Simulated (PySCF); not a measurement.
# SnO (tin(ii) oxide): r2SCAN/STO-6G

What is the vertical ionisation energy of SnO (tin(ii) oxide) at r2SCAN/STO-6G? The job is set up through a Python script.

The results are computed with PySCF 2.14.0.

15 further runs of the same task are left out: 6 that didn't finish, 9 set aside as unsound or not needed.

## 1. The system as given

SnO: 2 atoms, total charge 0, spin state singlet. SMILES: `[O]=[Sn]`. The shape comes from GFN2-xTB, which is rough for such elements, and wasn't checked as a minimum.

Bond lengths: O1–Sn2 1.804 Å.

## 2. A single-point energy at r2SCAN/STO-6G

File calc.py:

```python
# tin(ii) oxide
from pyscf import gto, dft

system = gto.M(
    atom='''
O      0.000000     0.000000     0.000000
Sn     0.000000     0.000000     3.408272
''',
    verbose=3,
    max_memory=1860,
    unit='bohr',
    basis='sto-6g',
)

mf = dft.RKS(system)
mf.xc = 'r2scan'
mf.conv_tol = 1e-10
mf.grids.level = 5
mf.kernel()
if not mf.converged:
    mf = mf.newton().run(mf.mo_coeff, mf.mo_occ)

e_final = mf.e_tot
print('E = %.10f Eh' % e_final)
```

Command:

```console
OMP_NUM_THREADS=1 python calc.py
```

Log:

```text
converged SCF energy = -6071.50855447869
E = -6071.5085544787 Eh
```

It took 6 s on 1 thread of Arm Neoverse V1, shared host; peak memory 0.23 GiB.

## 3. The doublet cation, same level

File calc.py:

```python
from pyscf import gto, dft

mol = gto.Mole()
mol.atom = '''
O    0.000000   0.000000   0.000000
Sn   0.000000   0.000000   1.803580
'''
mol.basis = 'sto-6g'
mol.charge = 1
mol.verbose = 4
mol.max_memory = 1860
mol.spin = 1
mol.build()

calc0 = dft.UKS(mol, xc='r2scan')
calc0.conv_tol = 1e-10
calc0.grids.level = 5
calc0.kernel()
if not calc0.converged:
    calc0 = calc0.newton().run(calc0.mo_coeff, calc0.mo_occ)

etot = calc0.e_tot
print('E(%s) = %.9f' % ('R2SCAN', etot))
```

Command:

```console
OMP_NUM_THREADS=1 python calc.py
```

Log:

```text
PySCF version 2.14.0

[INPUT] num. atoms = 2
[INPUT] num. electrons = 57
[INPUT] charge = 1
[INPUT] spin (= nelec alpha-beta = 2S) = 1
[INPUT] symmetry False subgroup None
[INPUT] Mole.unit = angstrom
[INPUT] Symbol           X                Y                Z      unit          X                Y                Z       unit  Magmom
[INPUT]  1 O      0.000000000000   0.000000000000   0.000000000000 AA    0.000000000000   0.000000000000   0.000000000000 Bohr   0.0
[INPUT]  2 Sn     0.000000000000   0.000000000000   1.803580000000 AA    0.000000000000   0.000000000000   3.408272243743 Bohr   0.0

nuclear repulsion = 117.361516743366
number of shells = 14
number of NR pGTOs = 192
number of NR cGTOs = 32
basis = sto-6g
ecp = {}

******** <class 'pyscf.dft.uks.UKS'> ********
method = UKS
initial guess = minao
damping factor = 0
level_shift factor = 0
DIIS = <class 'pyscf.scf.diis.CDIIS'>
diis_start_cycle = 1
diis_space = 8
diis_damp = 0
SCF conv_tol = 1e-10
SCF conv_tol_grad = None
SCF max_cycles = 50
direct_scf = True
direct_scf_tol = 1e-13
number electrons alpha = 29  beta = 28
XC library pyscf.dft.libxc version 7.0.0
    S. Lehtola, C. Steigemann, M. J.T. Oliveira, and M. A.L. Marques.,  SoftwareX 7, 1–5 (2018)
XC functionals = r2scan
    J. W. Furness, A. D. Kaplan, J. Ning, J. P. Perdew, and J. Sun.,  J. Phys. Chem. Lett. 11, 8208-8215 (2020)
    J. W. Furness, A. D. Kaplan, J. Ning, J. P. Perdew, and J. Sun.,  J. Phys. Chem. Lett. 11, 9248-9248 (2020)
    J. W. Furness, A. D. Kaplan, J. Ning, J. P. Perdew, and J. Sun.,  J. Phys. Chem. Lett. 11, 8208-8215 (2020)
    J. W. Furness, A. D. Kaplan, J. Ning, J. P. Perdew, and J. Sun.,  J. Phys. Chem. Lett. 11, 9248-9248 (2020)
radial grids:
    Treutler-Ahlrichs [JCP 102, 346 (1995); DOI:10.1063/1.469408] (M4) radial grids

becke partition: Becke, JCP 88, 2547 (1988); DOI:10.1063/1.454033
pruning grids: <function nwchem_prune>
grids dens level: 5
symmetrized grids: False
atomic radii adjust function: <function treutler_atomic_radii_adjust>
small_rho_cutoff = 0
Set gradient conv threshold to 1e-05
tot grids = 89984
init E= -6057.62379137821
[... the frontier-level lines of each cycle are left out ...]


cycle= 1 E= -6071.07069775261  delta_E= -13.4  |g|= 0.464  |ddm|= 1.68
cycle= 2 E= -6066.43298790045  delta_E= 4.64  |g|= 1.84  |ddm|= 3.21
cycle= 3 E= -6071.18765885118  delta_E= -4.75  |g|= 0.309  |ddm|=  3.1
cycle= 4 E= -6071.16801320611  delta_E= 0.0196  |g|= 0.341  |ddm|= 0.0636
cycle= 5 E= -6071.23892427031  delta_E= -0.0709  |g|= 0.177  |ddm|= 0.254
cycle= 6 E= -6071.25474009883  delta_E= -0.0158  |g|= 0.0999  |ddm|= 0.12
cycle= 7 E= -6071.26094083347  delta_E= -0.0062  |g|= 0.0393  |ddm|= 0.104
cycle= 8 E= -6071.26195591826  delta_E= -0.00102  |g|= 0.0217  |ddm|= 0.0632
cycle= 9 E= -6071.26220043532  delta_E= -0.000245  |g|= 0.0252  |ddm|= 0.175
cycle= 10 E= -6071.26256260311  delta_E= -0.000362  |g|= 0.00175  |ddm|= 0.0787
cycle= 11 E= -6071.26260639586  delta_E= -4.38e-05  |g|= 0.00321  |ddm|= 0.0356
cycle= 12 E= -6071.26261319142  delta_E= -6.8e-06  |g|= 0.00387  |ddm|= 0.0325
cycle= 13 E= -6071.26262350991  delta_E= -1.03e-05  |g|= 0.000611  |ddm|= 0.0107
cycle= 14 E= -6071.26262388136  delta_E= -3.71e-07  |g|= 8.37e-05  |ddm|= 0.00326
cycle= 15 E= -6071.26262388777  delta_E= -6.41e-09  |g|= 3.83e-06  |ddm|= 0.000318
cycle= 16 E= -6071.26262388779  delta_E= -2e-11  |g|= 2.29e-07  |ddm|= 2.49e-05
Extra cycle  E= -6071.26262388779  delta_E= 5.46e-12  |g|= 1.57e-06  |ddm|= 2.14e-06
converged SCF energy = -6071.26262388779  <S^2> = 0.7590386  2S+1 = 2.0090183
E(R2SCAN) = -6071.262623888
```

Wall time 12 s (1 thread of Arm Neoverse V1, shared host); peak memory 0.24 GiB.

## 4. Summary of results

Level: r2SCAN/STO-6G.

| quantity | value |
| --- | --- |
| singlet SnO: total energy | -6071.50855 Eh |
| singlet SnO: dipole moment | 0.88 D |
| singlet SnO: HOMO energy | -2.65 eV |
| singlet SnO: LUMO energy | 1.17 eV |
| singlet SnO: HOMO–LUMO gap | 3.82 eV |
| doublet cation: total energy | -6071.26262 Eh |
| doublet cation: HOMO energy (highest over α and β) | -11.98 eV |
| doublet cation: LUMO energy (lowest over α and β) | -10.48 eV |
| doublet cation: ⟨S²⟩ | 0.759 |
| vertical ionisation energy (to the doublet cation) | 6.692 eV |

**Reading.** Removing an electron at fixed nuclei costs 6.69 eV (646 kJ/mol). −ε(HOMO) before ionisation, 2.65 eV, is 4.04 eV below this ionisation energy. In a minimal basis such a difference can be off by several eV, whatever the method. Relativity is left out (singlet SnO) although the molecule holds a heavy atom. Relativity is left out (doublet cation) although the molecule holds a heavy atom.
